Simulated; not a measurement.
# Ta3Sb (Pm-3n): from the first guess to the electronic structure, part 2 of 2

Task: find the zero-pressure cell of Ta3Sb (Pm-3n) and describe its electrons.

DFT r²SCAN, scalar-relativistic, plane waves, PAW (the target; the first runs use scalar-relativistic PBE). The steps go on from the part before.

**9. A single point with the electronic structure**

input.yaml reads:

```yaml
crystal:
  lattice:
    - [5.268789817, 0.0, 0.0]
    - [0.0, 5.268789817, 0.0]
    - [0.0, 0.0, 5.268789817]
  atoms:
    - { symbol: Ta, position: [0.25, 0.0, 0.5] }
    - { symbol: Ta, position: [0.5, 0.75, 0.0] }
    - { symbol: Ta, position: [0.75, 0.0, 0.5] }
    - { symbol: Ta, position: [0.5, 0.25, 0.0] }
    - { symbol: Ta, position: [0.0, 0.5, 0.75] }
    - { symbol: Ta, position: [0.0, 0.5, 0.25] }
    - { symbol: Sb, position: [0.0, 0.0, 0.0] }
    - { symbol: Sb, position: [0.5, 0.5, 0.5] }
basis:
  ecutwfc: 500
  ecutrho_ratio: 4
kpoints:
  mp_grid: { grid: [6, 6, 6] }
  band_path:
    path:
      - [[0.0, 0.0, 0.0], [0.0, 0.5, 0.0], [0.5, 0.5, 0.0], [0.0, 0.0, 0.0], [0.5, 0.5, 0.5], [0.0, 0.5, 0.0]]
      - [[0.5, 0.5, 0.5], [0.5, 0.5, 0.0]]
    npoints: 14
hamiltonian:
  xc: r2scan
scf:
  occupations: { method: gaussian, width: 0.05 }
  n_extra_bands: 33
output:
  forces: true
  stress: true
  eigenvalues: true
  populations: true
  dos: { projected: true, de: 0.02, nscf_kmesh: { grid: [9, 9, 9] } }
  bader: true
```

Launch:

```bash
dft run input.yaml --threads 4 --pin off --max-ram 10240MiB --backend cpu --events-out ev --progress --plain --runs-dir out
```

Log:

```text
Warning: RAYON_NUM_THREADS=4 ignored (pool sized by the plan → 4); use --threads N
scf.n_extra_bands = 33 over 54 filled bands (N_el = 108.0): the run solves 87 bands
Engine: dft, x86_64-unknown-linux-gnu
Pseudopotentials: kind: paw
Pseudopotential: Ta, paw, valence charge 13, recommended cutoff 500 eV (meta_gga), Ta.paw
Pseudopotential: Sb, paw, valence charge 15, recommended cutoff 500 eV (meta_gga), Sb.paw
Functional definition: r2SCAN
  parameter k0 = 0.174
  parameter k1 = 0.065
  parameter a1 = 4.9479
  exchange = r2scan_x(k0 = k0, k1 = k1, a1 = a1)
  correlation = r2scan_c
Crystal: 8 atoms, lattice volume = 146.262 Å³
Basis set: ecut = 500 eV, 3743 PW (Γ), exchange–correlation on 160×160×160 points (64 copies of the dense FFT grid, shifted against one another)
Bands: 87, of which v1, the nominal top of the filled ones, is band 54 counted from 1 (53 counted from 0)
Symmetry: 48 space group operations
Space group: Pm-3n (ITA 223), of the structure as read, at distance tolerance 5.3e-5 Å
k-points: 20 of 216
Non-local potential: Ta, projectors of the file, l = 0: 3, l = 1: 2, l = 2: 2, l = 3: 1
Non-local potential: Sb, projectors of the file, l = 0: 2, l = 1: 2, l = 2: 2, l = 3: 2
PAW form: soft (Blöchl's): semilocal exchange-correlation on the pseudo side does not see the compensation charge
PAW frozen core: Ta, regenerated for the run's functional (the file was generated under x = pbe(κ = 0.804, μ = 0.2195149727645171), c = pbe(β = 0.06672455060314922))
PAW frozen core: Sb, regenerated for the run's functional (the file was generated under x = pbe(κ = 0.804, μ = 0.2195149727645171), c = pbe(β = 0.06672455060314922))
PAW one-centre angular grid: Ta, 590 points (default); XC on 160 Gauss nodes
PAW one-centre angular grid: Sb, 590 points (default); XC on 160 Gauss nodes
Initial density: superposition of atomic densities (neutral atoms: chi_scale 0, normalization atom), corrected by the library's trained network
Initial wavefunctions: pseudopotential atomic-orbital guess
Functional: x = r2scan, c = r2scan; τ floored in thin density (d = 2e-4 eV/Å³)
SCF iter   1: F=—  HF=-72665.318902 eV  |F-HF|=—  |Δ(HF+E_count)|=         —  Δρ=6.97e-3  dr2=4.20e-2  dr2_τ=1.22e-1  ethr=1.77e-3  ⟨swp⟩=6.0  Hψ=7698  notcnv=0  defer=36
preconditioner: auto → Resta (q_TF=auto, 2.594 Å⁻¹)  ε∞=4.9  [insulator: Δε(μ)=0.193 eV  Ē_g=9.794 eV  σ=0.050 eV  W_gap=0.92  n_scr=32 (ndim 8)  ℏωp=19.4 eV  f_vac=0.000  D(μ)=0.49/eV (n_scr^D=0)  ε∞_Penn≈4.9]
SCF iter   2: F=—  HF=-72665.482486 eV  |F-HF|=—  |Δ(HF+E_count)|=   1.64e-1  Δρ=4.53e-3  dr2=1.54e-2  dr2_τ=1.31e-3  ethr=3.89e-5  ⟨swp⟩=2.0  Hψ=2806  notcnv=0  defer=539
SCF iter   3: F=—  HF=-72665.488939 eV  |F-HF|=—  |Δ(HF+E_count)|=   6.45e-3  Δρ=4.10e-4  dr2=2.53e-4  dr2_τ=1.38e-4  ethr=1.42e-5  ⟨swp⟩=2.0  Hψ=1611  notcnv=0  defer=539
SCF iter   4: F=—  HF=-72665.489011 eV  |F-HF|=—  |Δ(HF+E_count)|=   7.21e-5  Δρ=1.31e-4  dr2=1.30e-5  dr2_τ=1.18e-6  ethr=2.35e-7  ⟨swp⟩=2.8  Hψ=2265  notcnv=0  defer=539
SCF iter   5: F=—  HF=-72665.489026 eV  |F-HF|=—  |Δ(HF+E_count)|=   1.49e-5  Δρ=2.49e-5  dr2=7.96e-7  dr2_τ=2.23e-7  ethr=1.20e-8  ⟨swp⟩=2.0  Hψ=2009  notcnv=0  defer=539
SCF iter   6: F=-72665.489026 eV  HF=-72665.489026 eV  |F-HF|=1.50e-8  |Δ(HF+E_count)|=   2.36e-8  Δρ=5.24e-6  dr2=2.41e-8  dr2_τ=1.99e-9  ethr=9.26e-11  ⟨swp⟩=11.2  Hψ=9533  notcnv=0
SCF 1 converged in 6 iterations: F = -72665.489026 eV  dr2 = 2.41e-8
NSCF: frozen V_eff on 86 k-points
NSCF: frozen V_eff on 35 k-points
SCF converged after 6 iterations
Free energy (F): -72665.489026 eV
Harris-Foulkes:  -72665.489026 eV  (|F-HF|=1.50e-8)
Internal energy: -72665.488407 eV  (E = F + TS)
E sigma→0 (E₀):  -72665.488716 eV
Entropy (-TS):   -0.000618 eV (-0.077 meV/atom)
Fermi energy:    18.580639 eV
--- Per-component energies (eV) ---
  E_band       = -840.187450
  E_kinetic    = 2626.985512
  E_local      = -5662.544405  (includes V_loc(G=0)·N_el)
  E_nonlocal   = 824.233552
  E_hartree    = 2294.610341
  E_xc         = -1485.914507
  E_vxc        = -1544.420478  (∫ρ·V_xc dr)
  E_paw        = -59752.528325  (= ΣΔE_a)
  E_vpaw       = -1754.561574  (= ΣTr[D̂ρ^β])
  E_aug_tail   = 0.000490  (compensation charges beyond the density's cutoff)
  E_vtau       = 80.904484  (kinetic-family band-sum trace: ∫τ·v_τ [+ j·A + Jᵃ·Aᵃ] dr)
  E_ewald      = -11506.805458
  E_core_change = -3.525608  (= ΣΔE_core)
  E_smearing   = -0.000618  (= −TS)
  E_closure    = -0.000000  (closes the sum)
  Σ components = -72665.489026   (vs F -72665.489026, Δ=0.00e0)
--- Forces (eV/Å), atoms counted from 1 ---
  atom   1  Ta     0.00000000    -0.00000000    -0.00000000
  atom   2  Ta     0.00000000    -0.00000000     0.00000000
  atom   3  Ta    -0.00000000     0.00000000     0.00000000
  atom   4  Ta    -0.00000000     0.00000000     0.00000000
  atom   5  Ta     0.00000000    -0.00000000     0.00000000
  atom   6  Ta     0.00000000    -0.00000000    -0.00000000
  atom   7  Sb     0.00000000    -0.00000000     0.00000000
  atom   8  Sb     0.00000000     0.00000000     0.00000000
  max |Σ_I F_I| component: 4.63e-18 eV/Å
--- Stress (GPa, compression-positive) ---
        0.002111       0.000000       0.000000
        0.000000       0.002111       0.000000
        0.000000       0.000000       0.002111
  P = ⅓ Tr σ = 0.0021 GPa (0.021 kbar)
--- Band table (eV; the first three rows and the last of 20) ---
  k-point 0: bands = ["-50.7799", "-50.7448", "-50.7448", "-50.6096", "-50.6096", "-50.6096", "-17.4857", "-17.4857", "-17.3445", "-16.8896", "-16.8896", "-16.8896", "-16.5628", "-16.5628", "-16.5628", "-16.5437", "-16.5437", "-16.5437", "-16.4574", "-16.4574", "-16.4574", "-15.7416", "-15.7416", "-15.7416", "-11.5234", "-11.5234", "-11.5121", "-11.5121", "-11.4949", "-11.4949", "-11.4949", "-11.4935", "-11.4935", "-11.4935", "6.0874", "7.7763", "13.3152", "13.3152", "13.3152", "13.9141", "13.9141", "13.9141", "14.4792", "14.4792", "15.3769", "15.8720", "15.8720", "15.8720", "16.8309", "17.4799", "17.4799", "17.4799", "18.3281", "18.3281", "18.9613", "21.6025", "21.6025", "21.6200", "21.6200", "21.6200", "22.8788", "22.8788", "23.2115", "23.2115", "23.2115", "23.3984", "23.3984", "23.3984", "23.4144", "23.6917", "23.6917", "23.6917", "24.5566", "24.5566", "24.5566", "26.3987", "26.3987", "26.7224", "26.7224", "26.7224", "28.4163", "28.4163", "28.4163", "30.6118", "30.6786", "30.6786", "30.6786"]
  k-point 1: bands = ["-50.7755", "-50.7465", "-50.7378", "-50.6194", "-50.6096", "-50.6096", "-17.4816", "-17.4416", "-17.2954", "-16.8871", "-16.8871", "-16.8634", "-16.5923", "-16.5923", "-16.5665", "-16.5558", "-16.5084", "-16.5084", "-16.4647", "-16.4647", "-16.4645", "-15.8667", "-15.7420", "-15.7420", "-11.5227", "-11.5215", "-11.5126", "-11.5118", "-11.4968", "-11.4968", "-11.4948", "-11.4939", "-11.4939", "-11.4936", "6.2484", "7.7311", "13.0238", "13.2267", "13.3610", "13.3610", "13.9844", "13.9844", "14.6264", "14.9832", "15.7940", "15.9303", "15.9303", "16.0028", "16.8986", "17.4599", "17.4599", "17.4696", "18.3318", "18.3350", "19.4395", "20.7405", "21.4068", "21.4068", "21.7011", "21.7214", "22.4427", "22.5882", "22.7160", "22.8243", "22.8243", "22.9578", "22.9578", "23.5528", "23.5772", "23.6601", "23.6601", "24.3265", "24.7500", "24.8184", "24.8184", "26.0550", "26.9642", "27.0363", "27.1617", "27.1617", "28.2980", "28.2980", "28.5210", "28.6082", "30.0954", "31.1439", "31.1439"]
  k-point 2: bands = ["-50.7667", "-50.7513", "-50.7156", "-50.6459", "-50.6096", "-50.6096", "-17.4698", "-17.4345", "-17.0364", "-16.8825", "-16.8825", "-16.7962", "-16.6281", "-16.6119", "-16.6119", "-16.5366", "-16.4895", "-16.4895", "-16.4839", "-16.4662", "-16.4662", "-16.1983", "-15.7427", "-15.7427", "-11.5208", "-11.5179", "-11.5137", "-11.5116", "-11.5017", "-11.5017", "-11.4947", "-11.4940", "-11.4938", "-11.4938", "6.6722", "7.5571", "12.4023", "12.4404", "13.4134", "13.4134", "14.2022", "14.2022", "15.2802", "15.8714", "16.1003", "16.1003", "16.2670", "16.3114", "17.0727", "17.2669", "17.2669", "17.4135", "17.9870", "18.1415", "19.8498", "20.7026", "21.1005", "21.1005", "21.2434", "21.8960", "22.0288", "22.0525", "22.0525", "22.0587", "22.1584", "22.8073", "22.8073", "23.3943", "23.3943", "23.7443", "23.8402", "24.5089", "24.9004", "24.9734", "24.9734", "25.5920", "26.8829", "26.8829", "27.0236", "27.7496", "27.9649", "28.6585", "29.5946", "29.6929", "29.6929", "30.4702", "31.2865"]
  k-point 19: bands = ["-50.6834", "-50.6834", "-50.6834", "-50.6834", "-50.6834", "-50.6834", "-16.8287", "-16.8287", "-16.7242", "-16.7242", "-16.7242", "-16.7242", "-16.7242", "-16.7242", "-16.5168", "-16.5168", "-16.5168", "-16.5168", "-16.5167", "-16.5167", "-16.5167", "-16.5167", "-16.5167", "-16.5167", "-11.5114", "-11.5114", "-11.5114", "-11.5114", "-11.5038", "-11.5038", "-11.5038", "-11.5038", "-11.5038", "-11.5038", "7.8545", "7.8545", "13.0160", "13.0160", "13.0160", "13.0160", "13.0160", "13.0160", "16.6167", "16.6167", "16.6167", "16.6167", "16.6167", "16.6167", "18.3616", "18.3616", "18.3616", "18.3616", "18.3616", "18.3616", "18.4346", "18.4346", "18.4346", "18.4346", "21.5735", "21.5735", "21.5735", "21.5735", "21.5735", "21.5735", "22.3524", "22.3524", "22.3524", "22.3524", "22.3524", "22.3524", "22.7646", "22.7646", "25.0305", "25.0305", "27.6044", "27.6044", "27.6044", "27.6044", "27.6044", "27.6044", "30.8070", "30.8070", "30.8070", "30.8070", "31.7789", "31.7789", "31.7789"]
--- Löwdin populations: 8 sites ---
  site symbol       q [e]
     0     Ta     12.9261
     1     Ta     12.9261
     2     Ta     12.9261
     3     Ta     12.9261
     4     Ta     12.9261
     5     Ta     12.9261
     6     Sb     14.8104
     7     Sb     14.8104
  spilling = 0.007614 (of n_electrons = 108.000000)
--- Bader charges: 8 sites ---
  site symbol  charge [e]  shift [e]
     0     Ta      0.3566     0.0000
     1     Ta      0.3565     0.0000
     2     Ta      0.3566     0.0000
     3     Ta      0.3566     0.0000
     4     Ta      0.3565     0.0000
     5     Ta      0.3565     0.0000
     6     Sb     -1.0696     0.0001
     7     Sb     -1.0696     0.0001
  estimated error of the sums over rays = 5.7e-4 e
```

Wall time 74 s (4 threads of Intel Xeon at 2.70GHz, shared host); peak memory 1.3 GiB.

Read off: volume 18.283 Å³/atom, pressure 0.00 GPa, no gap.

Band energies at the corners of the path (eV from the Fermi level), the three nearest on each side:

| point | filled | empty |
| --- | --- | --- |
| Γ | -1.10 -0.25 -0.25 | 0.38 3.02 3.02 |
| X | -1.31 -1.07 -1.07 | 1.62 1.62 2.61 |
| M | -0.79 -0.26 -0.26 | 0.15 0.15 0.46 |
| R | -0.15 -0.15 -0.15 | 2.99 2.99 2.99 |

Bands that cross the Fermi level on the path (counted from 0), with the number of crossings: 51: 3, 52: 3, 53: 3, 54: 3, 55: 3, 56: 3, 57: 3.

Counts of states by energy window, in eV from the Fermi level:

| from | to | total | Ta 5d | Sb 5p | Ta 6s |
| --- | --- | --- | --- | --- | --- |
| -7 | -6 | 3.44 | 0.83 | 1.31 | 1.05 |
| -6 | -5 | 2.81 | 1.01 | 1.21 | 0.48 |
| -5 | -4 | 5.22 | 2.27 | 2.52 | 0.30 |
| -4 | -3 | 2.12 | 1.45 | 0.35 | 0.26 |
| -3 | -2 | 7.82 | 6.41 | 0.54 | 0.55 |
| -2 | -1 | 6.24 | 5.31 | 0.33 | 0.28 |
| -1 | 0 | 8.15 | 7.01 | 0.33 | 0.32 |
| 0 | 1 | 2.57 | 2.28 | 0.08 | 0.03 |
| 1 | 2 | 4.56 | 3.72 | 0.20 | 0.21 |
| 2 | 3 | 5.70 | 4.56 | 0.29 | 0.29 |
| 3 | 4 | 9.08 | 7.43 | 0.27 | 0.61 |
| 4 | 5 | 10.14 | 8.27 | 0.43 | 0.68 |
| 5 | 6 | 4.33 | 2.78 | 0.48 | 0.45 |

**10. Outcome**

What follows sums up all 2 parts.

```
                 quantity                                                                      value
              space group                                                            Pm-3n (No. 223)
        conventional cell  a = 5.269 Å, b = 5.269 Å, c = 5.269 Å, α = 90.00°, β = 90.00°, γ = 90.00°
                   volume                                                             18.283 Å³/atom
                 pressure                                                                   0.00 GPa
                      gap                                                               none (metal)
states at the Fermi level    about 4.3 (mean within 0.5 eV; 1.6 at the level itself) per eV per cell
            Bader charges                                                       Ta +0.36; Sb -1.07 e
```

**Reading.** The last run holds the volume at 18.28 Å³/atom, where the pressure is zero within 0.01 GPa. r²SCAN puts the volume about 2 % below the PBE estimate, which also had a coarser mesh. It comes out metallic; the largest share of the states at the Fermi level is Ta 5d (96 % of the projected weight). Ta gives up the most charge, +0.36 e by Bader's partition. A measured lattice constant a of Ta3Sb is 5.274 Å (300 K; powder; “Superconducting properties of the spin Hall candidate Ta3Sb with eightfold degeneracy”, 2022, arxiv:2204.13579); the calculated 5.269 Å misses it by -0.1 %. The calculation is for 0 K without zero-point motion. Spin–orbit coupling is left out, though the cell holds Ta; in elements this heavy it can shift levels and gaps by tenths of an eV.
